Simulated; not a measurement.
# AsH2+ (triplet): from Hartree-Fock to the top rungs at scale of all distances = 1.764, cc-pVDZ

How much of the correlation energy of AsH2+ (triplet) does each wave-function method recover here?

Computed with an electronic-structure code, Gaussian basis. Level: cc-pVDZ, core rule «outside noble gas», up to 14 orbitals frozen.

Plan: UHF; CCSD(T) on ROHF; CCSD(T) on UHF; BCCD(T) on ROHF; CISD; CCSDT(Q) on ROHF; CCSDT(Q) on UHF; CISDTQ; CASSCF and MRCISD+Q, 4 electrons in 4 orbitals; CASSCF and NEVPT2, 4 electrons in 4 orbitals; CASSCF and MRCISD+Q, 6 electrons in 6 orbitals; CASSCF and NEVPT4(SD), 6 electrons in 6 orbitals; CASSCF and NEVPT2, 6 electrons in 6 orbitals; Full CI.

15 further runs of the same task are left out: 9 that didn't finish, 6 set aside as unsound or not needed.

## Step 1: The system

The geometry derives from a PBE0/def2-TZVP stationary point (not a proven minimum). All distances are scaled together. No spin-orbit coupling is included. The filled d shell of As may be among the frozen orbitals whatever the setting's name suggests; the logs give the count.

3 atoms, charge 1, spin multiplicity 3.

Atoms are counted from 1 here; the program's logs count them from 0.

No contacts short enough for the rule that draws bonds.

In the tables R marks a restricted open-shell determinant and U an unrestricted one; 'pair' is the active space of 4 electrons in 4 orbitals; 'valence' is the active space of 6 electrons in 6 orbitals; energies count from the table's Hartree-Fock row.

## Step 2: UHF

in.yaml reads:

```yaml
crystal:
  periodic: [false, false, false]
  atoms:
    - {symbol: As, position_ang: [0.000000, -0.033689, 0.000000]}
    - {symbol: H, position_ang: [0.000000, 1.252082, -2.335555]}
    - {symbol: H, position_ang: [0.000000, 1.252082, 2.335555]}
basis:
  gaussian: {orbitals: cc-pVDZ}
total_charge: 1
magnetization: {spin_polarized: true, initial_magnetization: 2}
hamiltonian: {xc: hf}
output: {orbitals: {seedname: orbitals}}
```

Run with:

```
$ dft run in.yaml --threads 1 --pin off --events-out ev --progress --plain --max-ram 2393MiB
```

The log of the run:

```text
Functional definition: HF
  name "HF"
  cite "Fock, Z. Phys. 61, 126 (1930) doi:10.1007/BF01340294"
  parent pbe
  exchange = exact_x
  correlation = 0
417 factors; integrals over basis functions are off by at most 6.4e-4 eV
mean field evaluation 1: about -60809.3012 eV, gradient 7.3e0 eV
mean field evaluation 2: about -60809.3034 eV, gradient 7.3e0 eV
mean field evaluation 4: about -60810.2119 eV, gradient 2.4e0 eV
mean field evaluation 8: about -60809.7781 eV, gradient 1.9e-1 eV
mean field evaluation 16: about -60812.3629 eV, gradient 6.3e-4 eV
mean field evaluation 32: about -60812.8278 eV, gradient 1.7e-6 eV
mean field evaluation 64: about -60812.4526 eV, gradient 3.5e0 eV
mean field evaluation 96: about -60812.5692 eV, gradient 1.1e0 eV
mean field evaluation 128: about -60812.3174 eV, gradient 2.9e-1 eV
mean field evaluation 160: about -60811.9653 eV, gradient 3.7e0 eV
mean field evaluation 192: about -60812.1226 eV, gradient 5.0e-1 eV
mean field evaluation 224: about -60809.7763 eV, gradient 3.6e-5 eV
mean field -60812.82780745 eV, -2234.8302015088 hartree, gradient 1.7e-6 eV, S^2 2.912218; 9 other end points of the search recorded, 0 dependent functions left out
reference -60812.82780745 eV, -2234.8302015088 hartree; 18, 16 occupied and 19, 21 virtual orbitals, 417 factors
Total energy: -60812.82780745 eV, -2234.8302015088 hartree
```

Wall time 1 s (1 thread of Intel Xeon 6975P-C, shared host).

From the report: ⟨S²⟩ of the determinant 2.912 (pure triplet: 2.00). The determinant is far from a pure spin state, so its energy mixes those of several spin states (harmless only where they are near-degenerate, as at dissociation).

## Step 3: CCSD(T) on ROHF

Edit in.yaml of step 2 so:

```diff
@@ -9,4 +9,4 @@
 total_charge: 1
-magnetization: {spin_polarized: true, initial_magnetization: 2}
-hamiltonian: {xc: hf}
-output: {orbitals: {seedname: orbitals}}
+magnetization: {spin_polarized: false, initial_magnetization: 2}
+correlation: {method: ccsd_t, electrons: outside_noble_gas}
+output: {forces: true}
```

Same command.

The log of the run, shortened:

```text
Functional definition: HF
  name "HF"
  cite "Fock, Z. Phys. 61, 126 (1930) doi:10.1007/BF01340294"
  parent pbe
[...]
417 factors; integrals over basis functions are off by at most 6.4e-4 eV
[...]
mean field -60810.93506524 eV, -2234.7606445154 hartree, gradient 1.5e-6 eV, S^2 2.000000; 23 other end points of the search recorded, 0 dependent functions left out
[...]
determinant -60810.93506524 eV, -2234.7606445154 hartree, with singles and doubles -60814.59968675 eV, -2234.8953168720 hartree
determinant -60810.71809353 eV, -2234.7526709522 hartree, with singles and doubles -60813.01599303 eV, -2234.8371172012 hartree
determinant -60810.55286820 eV, -2234.7465990331 hartree, with singles and doubles -60814.16054528 eV, -2234.8791787206 hartree
determinant -60810.52176279 eV, -2234.7454559303 hartree, with singles and doubles -60812.97925863 eV, -2234.8357672368 hartree
[...]
reference -60810.93506524 eV, -2234.7606445154 hartree; 4, 2 occupied and 19, 21 virtual orbitals, 417 factors
second order -2.34365387 eV of doubles, -0.06933314 eV of singles
cycle   1  -2.87562360 eV  change   -6.7e-1 eV  update   1.2e-1
[...]
cycle  40  -3.68971160 eV  change    6.1e-8 eV  update   1.2e-7
perturbative correction -0.16638096 eV, -0.0061143875 hartree
WARN: these amplitudes may be one of several solutions (largest doubles amplitude 0.35, level shift 1.53 eV)
[...]
WARN: the results are in doubt because the forces break the atoms' symmetry
Total energy: -60814.79115780 eV, -2234.9023533031 hartree
Atom 0 at     0.000000    -0.033689     0.000000 Å, force     0.000000     0.762256    -0.501012 eV/Å
Atom 1 at     0.000000     1.252082    -2.335555 Å, force    -0.000000    -0.519037     1.029317 eV/Å
Atom 2 at     0.000000     1.252082     2.335555 Å, force    -0.000000    -0.243219    -0.528304 eV/Å
Dipole moment:     0.000000     0.129278     0.068791 e Å
In doubt: the forces break the atoms' symmetry
```

Run time: 6.5 s. Hardware: 1 thread of Intel Xeon 6975P-C, shared host.

From the report: correlation -3.8561 eV; T1 0.109; largest double amplitude 0.35. Mind the lines of doubt at the end of the log.

## Step 4: CCSD(T) on UHF

Edit in.yaml of step 3 so:

```diff
@@ -9,3 +9,3 @@
 total_charge: 1
-magnetization: {spin_polarized: false, initial_magnetization: 2}
+magnetization: {spin_polarized: true, initial_magnetization: 2}
 correlation: {method: ccsd_t, electrons: outside_noble_gas}
```

Same command.

The log of the run, shortened:

```text
Functional definition: HF
  name "HF"
  cite "Fock, Z. Phys. 61, 126 (1930) doi:10.1007/BF01340294"
  parent pbe
[...]
417 factors; integrals over basis functions are off by at most 6.4e-4 eV
[...]
mean field -60812.82780745 eV, -2234.8302015088 hartree, gradient 1.7e-6 eV, S^2 2.912218; 32 other end points of the search recorded, 0 dependent functions left out
determinant -60812.82780745 eV, -2234.8302015088 hartree, with singles and doubles -60814.63317080 eV, -2234.8965473881 hartree
determinant -60812.36294104 eV, -2234.8131179831 hartree, with singles and doubles -60814.38162060 eV, -2234.8873030887 hartree
determinant -60812.30990548 eV, -2234.8111689624 hartree, with singles and doubles -60814.12992477 eV, -2234.8780534377 hartree
determinant -60812.28762742 eV, -2234.8103502587 hartree, with singles and doubles -60814.12264089 eV, -2234.8777857600 hartree
[...]
reference -60812.36294104 eV, -2234.8131179831 hartree; 4, 2 occupied and 19, 21 virtual orbitals, 417 factors
second order -1.16795279 eV of doubles, -0.00000000 eV of singles
cycle   1  -2.18724835 eV  change    8.9e-7 eV  update   2.2e-6
[...]
cycle   7  -2.18724467 eV  change    9.8e-8 eV  update   2.8e-8
perturbative correction -0.24161516 eV, -0.0088791934 hartree
WARN: the results are in doubt because among natural orbitals full CI differs from the method by -0.091 eV
[...]
Total energy: -60814.79180087 eV, -2234.9023769356 hartree
Atom 0 at     0.000000    -0.033689     0.000000 Å, force    -0.000000     1.108395    -0.000000 eV/Å
Atom 1 at     0.000000     1.252082    -2.335555 Å, force     0.000000    -0.554197     1.028600 eV/Å
Atom 2 at     0.000000     1.252082     2.335555 Å, force     0.000000    -0.554197    -1.028600 eV/Å
Dipole moment:    -0.000000     0.158672     0.000000 e Å
In doubt: among natural orbitals full CI differs from the method by -0.091 eV
```

It took 7 s on 1 thread of Intel Xeon 6975P-C, shared host.

From the report: ⟨S²⟩ of the determinant 2.807 (pure triplet: 2.00); correlation -2.4289 eV; T1 0.112; largest double amplitude 0.29. The determinant is far from a pure spin state, so its energy mixes those of several spin states (harmless only where they are near-degenerate, as at dissociation). The program marks this result as in doubt; its last lines say why.

## Step 5: BCCD(T) on ROHF

Edit in.yaml of step 4 so:

```diff
@@ -9,4 +9,3 @@
 total_charge: 1
-magnetization: {spin_polarized: true, initial_magnetization: 2}
-correlation: {method: ccsd_t, electrons: outside_noble_gas}
-output: {forces: true}
+magnetization: {spin_polarized: false, initial_magnetization: 2}
+correlation: {method: bccd_t, electrons: outside_noble_gas}
```

Same command.

The log of the run, shortened:

```text
Functional definition: HF
  name "HF"
  cite "Fock, Z. Phys. 61, 126 (1930) doi:10.1007/BF01340294"
  parent pbe
[...]
417 factors; integrals over basis functions are off by at most 6.4e-4 eV
[...]
mean field -60810.93506524 eV, -2234.7606445154 hartree, gradient 1.5e-6 eV, S^2 2.000000; 23 other end points of the search recorded, 0 dependent functions left out
[...]
determinant -60810.93506524 eV, -2234.7606445154 hartree, with singles and doubles -60814.59968675 eV, -2234.8953168720 hartree
determinant -60810.71809353 eV, -2234.7526709522 hartree, with singles and doubles -60813.01599303 eV, -2234.8371172012 hartree
determinant -60810.55286820 eV, -2234.7465990331 hartree, with singles and doubles -60814.16054528 eV, -2234.8791787206 hartree
determinant -60810.52176279 eV, -2234.7454559303 hartree, with singles and doubles -60812.97925863 eV, -2234.8357672368 hartree
[...]
determinant -60810.21006967 eV, -2234.7340014195 hartree, with singles and doubles -60814.53255998 eV, -2234.8928500084 hartree
determinant -60810.21006967 eV, -2234.7340014195 hartree, with singles and doubles -60814.63422552 eV, -2234.8965861484 hartree
unrestricted determinant -60812.82780745 eV, -2234.8302015088 hartree, S^2 2.9122
14 core orbitals not correlated: weight in the atoms' cores, before any rotation towards them, 1.000 or more for the frozen orbitals, at most 0.000 for the correlated occupied ones
reference -60810.93506524 eV, -2234.7606445154 hartree; 4, 2 occupied and 19, 21 virtual orbitals, 417 factors
second order -2.34365387 eV of doubles, -0.06933314 eV of singles
cycle   1  -3.77565003 eV  change   -8.6e-2 eV  update   3.9e-2
[...]
cycle  28  -3.73320458 eV  change    1.5e-6 eV  update   5.4e-6
perturbative correction -0.07269229 eV, -0.0026713923 hartree
WARN: these amplitudes may be one of several solutions (largest doubles amplitude 0.21, level shift 1.53 eV)
Total energy: -60814.74096210 eV, -2234.9005086454 hartree
```

It took 6 s on 1 thread of Intel Xeon 6975P-C, shared host.

From the report: correlation -3.8059 eV; largest double amplitude 0.21. The report flags that the cluster equations may have other roots.

## Step 6: CISD

Edit in.yaml of step 5 so:

```diff
@@ -10,2 +10,2 @@
 magnetization: {spin_polarized: false, initial_magnetization: 2}
-correlation: {method: bccd_t, electrons: outside_noble_gas}
+correlation: {active_space: {ras: {orbitals: [2, 2, 19], electrons: 6, max_holes: 2, max_particles: 2}, fixed_orbitals: true}}
```

The command is unchanged.

The log of the run, shortened:

```text
Functional definition: HF
  name "HF"
  cite "Fock, Z. Phys. 61, 126 (1930) doi:10.1007/BF01340294"
  parent pbe
[...]
417 factors; integrals over basis functions are off by at most 6.4e-4 eV
[...]
mean field -60810.93506524 eV, -2234.7606445154 hartree, gradient 1.5e-6 eV, S^2 2.000000; 19 other end points of the search recorded, 0 dependent functions left out
reference -60810.93506524 eV, -2234.7606445154 hartree; 18, 16 occupied and 19, 21 virtual orbitals, 417 factors
state -60814.40957741 eV, -2234.8883304824 hartree
Total energy: -60814.40957741 eV, -2234.8883304824 hartree
```

It took 1.6 s on 1 thread of Intel Xeon 6975P-C, shared host.

From the report: 7,532 determinants.

## Step 7: CCSDT(Q) on ROHF

Edit in.yaml of step 6 so:

```diff
@@ -10,2 +10,2 @@
 magnetization: {spin_polarized: false, initial_magnetization: 2}
-correlation: {active_space: {ras: {orbitals: [2, 2, 19], electrons: 6, max_holes: 2, max_particles: 2}, fixed_orbitals: true}}
+correlation: {method: ccsdt_q, electrons: outside_noble_gas}
```

Same command.

The log of the run, shortened:

```text
Functional definition: HF
  name "HF"
  cite "Fock, Z. Phys. 61, 126 (1930) doi:10.1007/BF01340294"
  parent pbe
[...]
672 factors; integrals over basis functions are off by at most 1.1e-7 eV
[...]
mean field -60810.93507164 eV, -2234.7606447507 hartree, gradient 1.7e-6 eV, S^2 2.000000; 23 other end points of the search recorded, 0 dependent functions left out
[...]
determinant -60810.93507164 eV, -2234.7606447507 hartree, with singles and doubles -60814.59971030 eV, -2234.8953177375 hartree
determinant -60810.71812087 eV, -2234.7526719567 hartree, with singles and doubles -60813.01602240 eV, -2234.8371182803 hartree
determinant -60810.55288007 eV, -2234.7465994693 hartree, with singles and doubles -60814.16056945 eV, -2234.8791796089 hartree
determinant -60810.52179292 eV, -2234.7454570376 hartree, with singles and doubles -60812.97928738 eV, -2234.8357682933 hartree
[...]
determinant -60810.21007760 eV, -2234.7340017109 hartree, with singles and doubles -60814.53256786 eV, -2234.8928502981 hartree
determinant -60810.21007760 eV, -2234.7340017109 hartree, with singles and doubles -60814.63423854 eV, -2234.8965866266 hartree
unrestricted determinant -60812.82783111 eV, -2234.8302023782 hartree, S^2 2.9122
14 core orbitals not correlated: weight in the atoms' cores, before any rotation towards them, 1.000 or more for the frozen orbitals, at most 0.000 for the correlated occupied ones
reference -60810.93507164 eV, -2234.7606447507 hartree; 4, 2 occupied and 19, 21 virtual orbitals, 672 factors
second order -2.34369009 eV of doubles, -0.06933254 eV of singles
cycle   1  -2.87563692 eV  change   -6.7e-1 eV  update   1.2e-1
[...]
cycle  51  -3.94587934 eV  change    7.5e-8 eV  update   3.1e-7
perturbative correction -0.03586218 eV, -0.0013179107 hartree
WARN: these amplitudes may be one of several solutions (largest doubles amplitude 0.39, level shift 1.53 eV)
Total energy: -60814.91681316 eV, -2234.9069710526 hartree
```

Run time: 9 s. Hardware: 1 thread of Intel Xeon 6975P-C, shared host.

From the report: correlation -3.9817 eV; T1 0.129; largest double amplitude 0.39. The report flags that the cluster equations may have other roots.

## Step 8: CCSDT(Q) on UHF

Edit in.yaml of step 7 so:

```diff
@@ -9,3 +9,3 @@
 total_charge: 1
-magnetization: {spin_polarized: false, initial_magnetization: 2}
+magnetization: {spin_polarized: true, initial_magnetization: 2}
 correlation: {method: ccsdt_q, electrons: outside_noble_gas}
```

Launched as before.

The log of the run, shortened:

```text
Functional definition: HF
  name "HF"
  cite "Fock, Z. Phys. 61, 126 (1930) doi:10.1007/BF01340294"
  parent pbe
[...]
672 factors; integrals over basis functions are off by at most 1.1e-7 eV
[...]
mean field -60812.82783111 eV, -2234.8302023782 hartree, gradient 2.3e-6 eV, S^2 2.912219; 31 other end points of the search recorded, 0 dependent functions left out
determinant -60812.82783111 eV, -2234.8302023782 hartree, with singles and doubles -60814.63318915 eV, -2234.8965480625 hartree
determinant -60812.36296338 eV, -2234.8131188042 hartree, with singles and doubles -60814.38163287 eV, -2234.8873035396 hartree
determinant -60812.30993275 eV, -2234.8111699644 hartree, with singles and doubles -60814.12995074 eV, -2234.8780543917 hartree
determinant -60812.28766189 eV, -2234.8103515255 hartree, with singles and doubles -60814.12266546 eV, -2234.8777866628 hartree
[...]
determinant -60812.36296338 eV, -2234.8131188042 hartree, with singles and doubles -60814.55020214 eV, -2234.8934983459 hartree
determinant -60812.30993275 eV, -2234.8111699644 hartree, with singles and doubles -60814.20949179 eV, -2234.8809774716 hartree
determinant -60812.28766189 eV, -2234.8103515255 hartree, with singles and doubles -60814.19178315 eV, -2234.8803266911 hartree
[...]
14 core orbitals not correlated: weight in the atoms' cores, before any rotation towards them, 1.000 or more for the frozen orbitals, at most 0.000 for the correlated occupied ones
reference -60812.36296338 eV, -2234.8131188042 hartree; 4, 2 occupied and 19, 21 virtual orbitals, 672 factors
second order -1.16795520 eV of doubles, -0.00000000 eV of singles
cycle   1  -1.50767359 eV  change   -3.4e-1 eV  update   6.4e-2
[...]
cycle  37  -2.55871865 eV  change    2.3e-7 eV  update   2.0e-7
perturbative correction -0.04061320 eV, -0.0014925075 hartree
WARN: these amplitudes may be one of several solutions (largest doubles amplitude 0.52, level shift 0.00 eV)
Total energy: -60814.96229523 eV, -2234.9086424877 hartree
```

Run time: 10 s. Hardware: 1 thread of Intel Xeon 6975P-C, shared host.

From the report: ⟨S²⟩ of the determinant 2.807 (pure triplet: 2.00); correlation -2.5993 eV; T1 0.165; largest double amplitude 0.52. The determinant is far from a pure spin state, so its energy mixes those of several spin states (harmless only where they are near-degenerate, as at dissociation). The report flags that the cluster equations may have other roots.

## Step 9: CISDTQ

Edit in.yaml of step 8 so:

```diff
@@ -9,3 +9,3 @@
 total_charge: 1
-magnetization: {spin_polarized: true, initial_magnetization: 2}
-correlation: {method: ccsdt_q, electrons: outside_noble_gas}
+magnetization: {spin_polarized: false, initial_magnetization: 2}
+correlation: {active_space: {ras: {orbitals: [2, 2, 19], electrons: 6, max_holes: 4, max_particles: 4}, fixed_orbitals: true}}
```

The command is unchanged.

The log of the run, shortened:

```text
Functional definition: HF
  name "HF"
  cite "Fock, Z. Phys. 61, 126 (1930) doi:10.1007/BF01340294"
  parent pbe
[...]
417 factors; integrals over basis functions are off by at most 6.4e-4 eV
[...]
mean field -60810.93506524 eV, -2234.7606445154 hartree, gradient 1.5e-6 eV, S^2 2.000000; 19 other end points of the search recorded, 0 dependent functions left out
reference -60810.93506524 eV, -2234.7606445154 hartree; 18, 16 occupied and 19, 21 virtual orbitals, 417 factors
state -60814.92641658 eV, -2234.9073239717 hartree
Total energy: -60814.92641658 eV, -2234.9073239717 hartree
```

It took 3.5 s on 1 thread of Intel Xeon 6975P-C, shared host.

From the report: 434,222 determinants.

## Step 10: CASSCF and MRCISD+Q, 4 electrons in 4 orbitals

Edit in.yaml of step 9 so:

```diff
@@ -10,2 +10,2 @@
 magnetization: {spin_polarized: false, initial_magnetization: 2}
-correlation: {active_space: {ras: {orbitals: [2, 2, 19], electrons: 6, max_holes: 4, max_particles: 4}, fixed_orbitals: true}}
+correlation: {method: fic_mrcisd_q, electrons: outside_noble_gas, active_space: {window: {electrons: 4, orbitals: 4}}}
```

The command is unchanged.

The log of the run, shortened:

```text
Functional definition: HF
  name "HF"
  cite "Fock, Z. Phys. 61, 126 (1930) doi:10.1007/BF01340294"
  parent pbe
[...]
417 factors; integrals over basis functions are off by at most 6.4e-4 eV
[...]
mean field -60810.93506524 eV, -2234.7606445154 hartree, gradient 1.5e-6 eV, S^2 2.000000; 19 other end points of the search recorded, 0 dependent functions left out
reference -60810.71809353 eV, -2234.7526709522 hartree; 18, 16 occupied and 19, 21 virtual orbitals, 417 factors
state -60812.93326790 eV, -2234.8340771088 hartree
contracted CI cycle   1: correlation 0.00000000 eV, 0.0000000000 hartree, residual 8.30e0 eV
contracted CI cycle   2: correlation -1.74691433 eV, -0.0641979176 hartree, residual 1.30e0 eV
contracted CI cycle   3: correlation -1.80186858 eV, -0.0662174489 hartree, residual 4.30e-1 eV
contracted CI cycle   4: correlation -1.80750922 eV, -0.0664247385 hartree, residual 1.64e-1 eV
contracted CI cycle   5: correlation -1.80841299 eV, -0.0664579515 hartree, residual 7.50e-2 eV
contracted CI cycle   6: correlation -1.80873228 eV, -0.0664696854 hartree, residual 5.43e-2 eV
contracted CI cycle   7: correlation -1.80885294 eV, -0.0664741193 hartree, residual 2.83e-2 eV
contracted CI cycle   8: correlation -1.80889625 eV, -0.0664757112 hartree, residual 2.11e-2 eV
contracted CI cycle   9: correlation -1.80891782 eV, -0.0664765036 hartree, residual 1.25e-2 eV
contracted CI cycle  10: correlation -1.80892254 eV, -0.0664766773 hartree, residual 3.97e-3 eV
contracted CI cycle  11: correlation -1.80892306 eV, -0.0664766961 hartree, residual 1.45e-3 eV
contracted CI cycle  12: correlation -1.80892314 eV, -0.0664766993 hartree, residual 6.65e-4 eV
state -60812.93326790 eV, -2234.8340771088 hartree; corrected -60814.84319841 eV, -2234.9042657602 hartree
Total energy: -60814.84319841 eV, -2234.9042657602 hartree
```

It took 2.7 s on 1 thread of Intel Xeon 6975P-C, shared host.

From the report: 18 determinants; active occupations 1.55, 1.00, 1.00, 0.45.

## Step 11: CASSCF and NEVPT2, 4 electrons in 4 orbitals

Edit in.yaml of step 10 so:

```diff
@@ -10,2 +10,2 @@
 magnetization: {spin_polarized: false, initial_magnetization: 2}
-correlation: {method: fic_mrcisd_q, electrons: outside_noble_gas, active_space: {window: {electrons: 4, orbitals: 4}}}
+correlation: {method: sc_nevpt2, electrons: outside_noble_gas, active_space: {window: {electrons: 4, orbitals: 4}}}
```

The command is unchanged.

The log of the run, shortened:

```text
Functional definition: HF
  name "HF"
  cite "Fock, Z. Phys. 61, 126 (1930) doi:10.1007/BF01340294"
  parent pbe
[...]
417 factors; integrals over basis functions are off by at most 6.4e-4 eV
[...]
mean field -60810.93506524 eV, -2234.7606445154 hartree, gradient 1.5e-6 eV, S^2 2.000000; 19 other end points of the search recorded, 0 dependent functions left out
reference -60810.71809353 eV, -2234.7526709522 hartree; 18, 16 occupied and 19, 21 virtual orbitals, 417 factors
state -60812.93326790 eV, -2234.8340771088 hartree
state -60812.93326790 eV, -2234.8340771088 hartree; corrected -60814.31136670 eV, -2234.8847213055 hartree
Total energy: -60814.31136670 eV, -2234.8847213055 hartree
```

It took 2.5 s on 1 thread of Intel Xeon 6975P-C, shared host.

From the report: 18 determinants; active occupations 1.55, 1.00, 1.00, 0.45.

(Continued in part 2 of 2.)
